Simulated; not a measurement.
# ZrTiN2 (P4/mmm): relaxations under a series of pressures in Python

How does ZrTiN2 (P4/mmm) give way under pressure? Wanted for ZrTiN2 (P4/mmm): relaxations under a series of pressures.

Computed with an electronic-structure code, driven from Python. Level of theory: DFT PBEsol, plane waves, PAW.

## (1) The structure

The structure is tetragonal, space group P4/mmm (No. 123). The conventional cell has a = 3.159 Å, b = 3.159 Å, c = 4.460 Å, α = 90.00°, β = 90.00°, γ = 90.00°. Around Zr (site symmetry 4/mmm) lie 6 N at 2.23 Å. Around Ti (site symmetry 4/mmm) lie 6 N at 2.23 Å. N (site symmetry 4/mmm) has 2 Zr at 2.23 Å and 4 Ti at 2.23 Å in its first shell of neighbours. N (site symmetry 4/mmm) has 2 Ti at 2.23 Å and 4 Zr at 2.23 Å in its first shell of neighbours.

zrtin2.cif, read by the script:

```cif
data_ZrTiN2
_cell_length_a 3.158743
_cell_length_b 3.158743
_cell_length_c 4.459663
_cell_angle_alpha 90.00000
_cell_angle_beta 90.00000
_cell_angle_gamma 90.00000
_symmetry_space_group_name_H-M 'P 1'
_symmetry_Int_Tables_number 1
loop_
_symmetry_equiv_pos_as_xyz
'x, y, z'
loop_
_atom_site_label
_atom_site_type_symbol
_atom_site_fract_x
_atom_site_fract_y
_atom_site_fract_z
Zr1 Zr    0.000000    0.000000    0.000000
Ti2 Ti    0.500000    0.500000    0.500000
N3 N    0.000000    0.000000    0.500000
N4 N    0.500000    0.500000    0.000000
```

## (2) Script

zrtin2_compress.py reads:

```python
'''Volume and enthalpy of ZrTiN2 against pressure.'''

import warnings

import dft
from ase.io import read
import numpy as np

def edges_and_angles(cell):
    cell = np.asarray(cell)
    a, b, c = np.linalg.norm(cell, axis=1)
    cosines = cell[1] @ cell[2] / (b * c), cell[0] @ cell[2] / (a * c), cell[0] @ cell[1] / (a * b)
    return (a, b, c, *np.degrees(np.arccos(cosines)))


def main() -> None:
    warnings.simplefilter('ignore', dft.DeckWarning)

    atoms = read('zrtin2.cif')
    cell = dft.Crystal.from_ase(atoms)

    calc = (
        cell.calculation()
        .functional(dft.Functional.PBESOL)
        .kpoints(7, 7, 5)  # the mesh must be finer for metals
        .occupations(dft.OccupationsMethod.COLD, width=0.1)
        .scf(tolerance=1e-10)
    )

    # H = F + PV, with 1 GPa A^3 = 1/160.21766 eV
    rows = []
    for pressure in [0, 2, 4, 6, 8]:
        out = calc.relax(cell=True, pressure=pressure, max_steps=100).run(threads=1, pin='off')
        cell = out.lattice.cell_ang
        n_atoms = len(out.lattice.sites)
        volume = abs(np.linalg.det(cell)) / n_atoms
        enthalpy = out.report['free_energy_ev'] / n_atoms + pressure * volume / 160.21766
        rows.append((pressure, volume, enthalpy, *edges_and_angles(cell)))
        print(f'{pressure} GPa done: {volume:.4f} A^3/atom')

    print(' P (GPa)  V (A^3/atom)  H (eV/atom)     a       b       c')
    for row in rows:
        print('{:8.1f} {:12.4f} {:14.5f} {:7.4f} {:7.4f} {:7.4f}'.format(*row[:6]))
    p, v = np.array([row[0] for row in rows], float), np.array([row[1] for row in rows])
    print('mean bulk modulus between rows (GPa):', np.round(-np.diff(p) / np.diff(np.log(v)), 1))


if __name__ == '__main__':
    main()
```

## (3) The calls as engine input

The package turns the script's settings into the engine's input (first run):

```yaml
crystal:
  lattice:
    - [3.158743, 0.0, 0.0]
    - [0.0, 3.158743, 0.0]
    - [0.0, 0.0, 4.459663]
  atoms:
    - { symbol: Zr, position: [0.0, 0.0, 0.0] }
    - { symbol: Ti, position: [0.5, 0.5, 0.4999999999999999] }
    - { symbol: "N", position: [0.0, 0.0, 0.4999999999999999] }
    - { symbol: "N", position: [0.5, 0.5, 0.0] }
kpoints:
  mp_grid:
    grid: [7, 7, 5]
hamiltonian:
  xc: pbesol
scf:
  convergence:
    dr2_threshold: 1.0e-10
  occupations:
    method: cold
    width: 0.1
relax:
  max_steps: 100
  cell:
    p_target: 0.0
```

## (4) Launch

On the command line:

```bash
python zrtin2_compress.py
```

Log:

```text
0 GPa done: 10.6871 A^3/atom
2 GPa done: 10.6110 A^3/atom
4 GPa done: 10.5376 A^3/atom
6 GPa done: 10.4669 A^3/atom
8 GPa done: 10.3985 A^3/atom
 P (GPa)  V (A^3/atom)  H (eV/atom)     a       b       c
     0.0      10.6871    -1841.71713  3.1232  3.1232  4.3824
     2.0      10.6110    -1841.58420  3.1157  3.1157  4.3723
     4.0      10.5376    -1841.45218  3.1084  3.1084  4.3624
     6.0      10.4669    -1841.32108  3.1013  3.1013  4.3529
     8.0      10.3985    -1841.19086  3.0945  3.0945  4.3436
mean bulk modulus between rows (GPa): [279.9 288.3 296.8 305.2]
```

Wall time 56 s (1 thread of Arm Neoverse V2, shared host); peak memory 0.5 GiB.

## (5) The engine's runs

The 5 runs, in the order started:

| run | pressure asked (GPa) | energy from run 1 (meV/atom) | final volume (Å³/atom) | pressure (GPa) | SCF cycles in all | CPU time (s) |
| --- | --- | --- | --- | --- | --- | --- |
| 1 | 0 | 0.00 | 10.69 | 0.00 | 50 | 11 |
| 2 | 2 | 0.48 | 10.61 | 2.00 | 50 | 11 |
| 3 | 4 | 1.87 | 10.54 | 4.00 | 51 | 11 |
| 4 | 6 | 4.07 | 10.47 | 6.00 | 51 | 11 |
| 5 | 8 | 7.06 | 10.40 | 8.00 | 51 | 11 |

Energies are free energies F = E - TS of the smeared occupations. 

## (6) The relaxation of run 1, step by step

The steps of the relaxation:

| step | E - E(step 1) (eV/cell) | largest force component (eV/Å) | pressure (GPa) | volume (Å³) |
| --- | --- | --- | --- | --- |
| 1 | 0.0000 | 0.0000 | -10.16 | 44.50 |
| 2 | -0.0601 | 0.0000 | 3.00 | 42.32 |
| 3 | -0.0630 | 0.0000 | -0.15 | 42.79 |
| 4 | -0.0631 | 0.0000 | -0.01 | 42.77 |
| 5 | -0.0631 | 0.0000 | 0.00 | 42.77 |
| 6 | -0.0592 | 0.0000 | -0.14 | 42.77 |
| 7 | -0.0593 | 0.0000 | 0.00 | 42.75 |
| 8 | -0.0593 | 0.0000 | 0.00 | 42.75 |

Step 1 is the start. Steps 6, 8 each repeat the geometry before them on a plane-wave basis chosen anew, so the energy can jump there without any move.

«Before» is this run's own start.

|  | before | after | change |
| --- | --- | --- | --- |
| a (Å) | 3.159 | 3.123 | -1.1 % |
| b (Å) | 3.159 | 3.123 | -1.1 % |
| c (Å) | 4.460 | 4.382 | -1.7 % |
| volume (Å³/atom) | 11.12 | 10.69 | -3.9 % |
| shortest distance (Å) | 2.230 | 2.191 | -1.7 % |
| space group (0.01 Å) | P4/mmm | P4/mmm | same |

The run keeps the 16 symmetry operations of the start, so it could not have lowered the symmetry.

## (7) Path of the relaxation of run 5

Step by step:

| step | E - E(step 1) (eV/cell) | largest force component (eV/Å) | pressure (GPa) | volume (Å³) |
| --- | --- | --- | --- | --- |
| 1 | 0.0000 | 0.0000 | -10.16 | 44.50 |
| 2 | 0.0298 | 0.0000 | 15.66 | 40.66 |
| 3 | -0.0427 | 0.0000 | 7.26 | 41.72 |
| 4 | -0.0385 | 0.0000 | 7.97 | 41.63 |
| 5 | -0.0383 | 0.0000 | 8.00 | 41.62 |
| 6 | -0.0324 | 0.0000 | 7.79 | 41.62 |
| 7 | -0.0311 | 0.0000 | 8.00 | 41.59 |
| 8 | -0.0311 | 0.0000 | 8.00 | 41.59 |

Step 1 is the start. Steps 6, 8 each repeat the geometry before them on a plane-wave basis chosen anew, so the energy can jump there without any move.

«Before» is this run's own start.

|  | before | after | change |
| --- | --- | --- | --- |
| a (Å) | 3.159 | 3.094 | -2.0 % |
| b (Å) | 3.159 | 3.094 | -2.0 % |
| c (Å) | 4.460 | 4.344 | -2.6 % |
| volume (Å³/atom) | 11.12 | 10.40 | -6.5 % |
| shortest distance (Å) | 2.230 | 2.172 | -2.6 % |
| space group (0.01 Å) | P4/mmm | P4/mmm | same |

Forces and stress were held to the start's 16 operations: a distortion of lower symmetry was not tested.

Under a set pressure the enthalpy E + pV is minimised, so E itself may rise.

## (8) Outcome

| quantity | value |
| --- | --- |
| bulk modulus between neighbouring pressures | 279.9 to 305.2 GPa |
| runs compared | 5 |
| range of energy | 7.06 meV/atom |

The crystal stiffens as it is compressed. The volume falls from 10.69 Å³ an atom at 0 GPa to 10.40 at 8 GPa, by 2.7 %. Between 0 and 2 GPa, -V dP/dV is about 280 GPa, a mean over that step. In run 1, over 5 moves the cell shrank by 3.9 % in volume, and the space group stayed P4/mmm. In run 5, the volume shrank by 6.5 % over 5 moves under the 8 GPa asked, and the space group stayed P4/mmm. No spin polarisation was allowed. At a fixed pressure a relaxation lowers the enthalpy F + PV, while F alone can rise. The mesh is modest for a metal, so energies can be off by several to tens of meV an atom and pressures by half a GPa or more; differences at equal mesh fare better. The structure comes from a database of computed cells and needn't be a stable or known phase. Symmetry holds the cell in this phase, so another phase that may be stable under pressure is not reached.
